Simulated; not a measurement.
Geometry optimisation, DFT PBE, scalar-relativistic, plane waves, PAW.

Input:

```yaml
crystal:
  lattice:
    - [5.823731, 0.0, 0.0]
    - [0.0, 5.298, 0.0]
    - [0.0, 0.0, 15.692763]
  atoms:
    - { symbol: Si, position: [0.0, 0.0, 0.0637236] }
    - { symbol: Si, position: [0.5, 0.25, 0.0637236] }
    - { symbol: O, position: [0.0, 0.0, 0.1772089] }
    - { symbol: O, position: [0.1942, 0.25, 0.0637236] }
    - { symbol: O, position: [0.5, 0.0, 0.1357931] }
    - { symbol: O, position: [0.8058, 0.25, 0.0637236] }
    - { symbol: Si, position: [0.5, 0.0, 0.2492783] }
    - { symbol: Si, position: [0.0, 0.25, 0.2492783] }
    - { symbol: O, position: [0.5, 0.0, 0.3627636] }
    - { symbol: O, position: [0.6942, 0.25, 0.2492783] }
    - { symbol: O, position: [0.0, 0.0, 0.3213478] }
    - { symbol: O, position: [0.3058, 0.25, 0.2492783] }
    - { symbol: Si, position: [0.0, 0.5, 0.0637236] }
    - { symbol: Si, position: [0.5, 0.75, 0.0637236] }
    - { symbol: O, position: [0.0, 0.5, 0.1772089] }
    - { symbol: O, position: [0.1942, 0.75, 0.0637236] }
    - { symbol: O, position: [0.5, 0.5, 0.1357931] }
    - { symbol: O, position: [0.8058, 0.75, 0.0637236] }
    - { symbol: Si, position: [0.5, 0.5, 0.2492783] }
    - { symbol: Si, position: [0.0, 0.75, 0.2492783] }
    - { symbol: O, position: [0.5, 0.5, 0.3627636] }
    - { symbol: O, position: [0.6942, 0.75, 0.2492783] }
    - { symbol: O, position: [0.0, 0.5, 0.3213478] }
    - { symbol: O, position: [0.3058, 0.75, 0.2492783] }
    - { symbol: Si, position: [0.4951306, 0.2653528, 0.4462416], spin: 1.0 }
    - { symbol: H, position: [0.7469371, 0.3030625, 0.4603882] }
    - { symbol: H, position: [0.3395188, 0.4862014, 0.4603882] }
    - { symbol: H, position: [0.3989359, 0.0067946, 0.4603882] }
magnetization:
  spin_polarized: true
basis:
  ecutwfc: 420.0
kpoints:
  mp_grid: { grid: [3, 3, 1] }
hamiltonian:
  xc: pbe
  pseudopotentials: { kind: paw, paw: { folder: soft_1 } }
scf:
  occupations: { method: fermi_dirac, width: 0.02 }
  lower_state_search: "off"
relax:
  f_tol: 0.03
  max_steps: 60
  adjacent_minimum: "off"
  constraints: [{ sites: [0, 1, 3, 5, 12, 13, 15, 17] }]
```

Launched with:

```bash
$ dft run input.yaml --threads 4 --pin off --max-ram 10240MiB --backend cpu --events-out ev --progress --plain --runs-dir out
```

Q: Where does it end, and by what steps?

A: The forces met the threshold. The force dipped under the threshold on the way, but the program's further checks kept it going. Limits of this set-up: coarse k mesh, thin slab, slab without dipole correction. After 24 steps the energy has fallen by 8.731 eV; H28 moved furthest, 1.65 Å. Parted: O17–Si19 (1.78 → 2.44 Å), Si25–H28 (1.50 → 2.31 Å). Joined: O9–H28 (1.64 → 1.06 Å).

| step | energy less start (eV) | largest force component (eV/Å) | accepted |
| --- | --- | --- | --- |
| 0 | 0.0000 | 5.209 | yes |
| 1 | -1.5158 | 3.971 | yes |
| 2 | -3.3146 | 1.816 | yes |
| 3 | -4.0309 | 1.272 | yes |
| 4 | -4.5255 | 1.230 | yes |
| 5 | -4.9249 | 1.068 | yes |
| 6 | -5.3823 | 1.211 | yes |
| 7 | -6.0222 | 1.510 | yes |
| 8 | -6.5028 | 1.304 | yes |
| 9 | -6.9637 | 1.597 | yes |
| 10 | -7.3613 | 3.182 | yes |
| 11 | -7.8661 | 1.222 | yes |
| 12 | -8.1844 | 0.939 | yes |
| 13 | -8.4040 | 1.065 | yes |
| 14 | -8.5617 | 0.502 | yes |
| 15 | -8.5323 | 1.365 | no |
| 16 | -8.6446 | 0.499 | yes |
| 17 | -8.6770 | 0.352 | yes |
| 18 | -8.7196 | 0.329 | yes |
| 19 | -8.7272 | 0.111 | yes |
| 20 | -8.7221 | 0.487 | no |
| 21 | -8.7304 | 0.094 | yes |
| 22 | -8.7312 | 0.087 | yes |
| 23 | -8.7313 | 0.012 | yes |
| 24 | -8.7313 | 0.012 | yes |

```xyz
28
Lattice="5.8237 0.0000 0.0000 0.0000 5.2980 0.0000 0.0000 0.0000 15.6928" Properties=species:S:1:pos:R:3
Si 0.000 0.000 1.000
Si 2.912 1.325 1.000
O -0.022 -0.003 2.791
O 1.131 1.325 1.000
O 2.926 -0.003 2.155
O 4.693 1.325 1.000
Si 2.887 0.003 4.017
Si 0.006 1.339 4.085
O 2.501 0.019 5.931
O 4.019 1.315 4.106
O 0.088 -0.002 5.166
O 1.802 1.369 3.947
Si 0.000 2.649 1.000
Si 2.912 3.974 1.000
O -0.043 2.651 2.766
O 1.131 3.974 1.000
O 2.926 2.650 1.999
O 4.693 3.974 1.000
Si 2.903 2.657 4.442
Si -0.003 3.951 4.100
O 2.882 2.619 6.094
O 4.014 3.981 4.119
O 0.018 2.639 5.142
O 1.802 3.939 3.986
Si 2.969 1.261 6.991
H 4.335 0.966 7.481
H 1.965 1.291 8.089
H 1.447 -0.039 5.831
```

Run time: 7 min on 4 threads of Arm Neoverse V2 (shared host), peak memory 1.3 GiB.
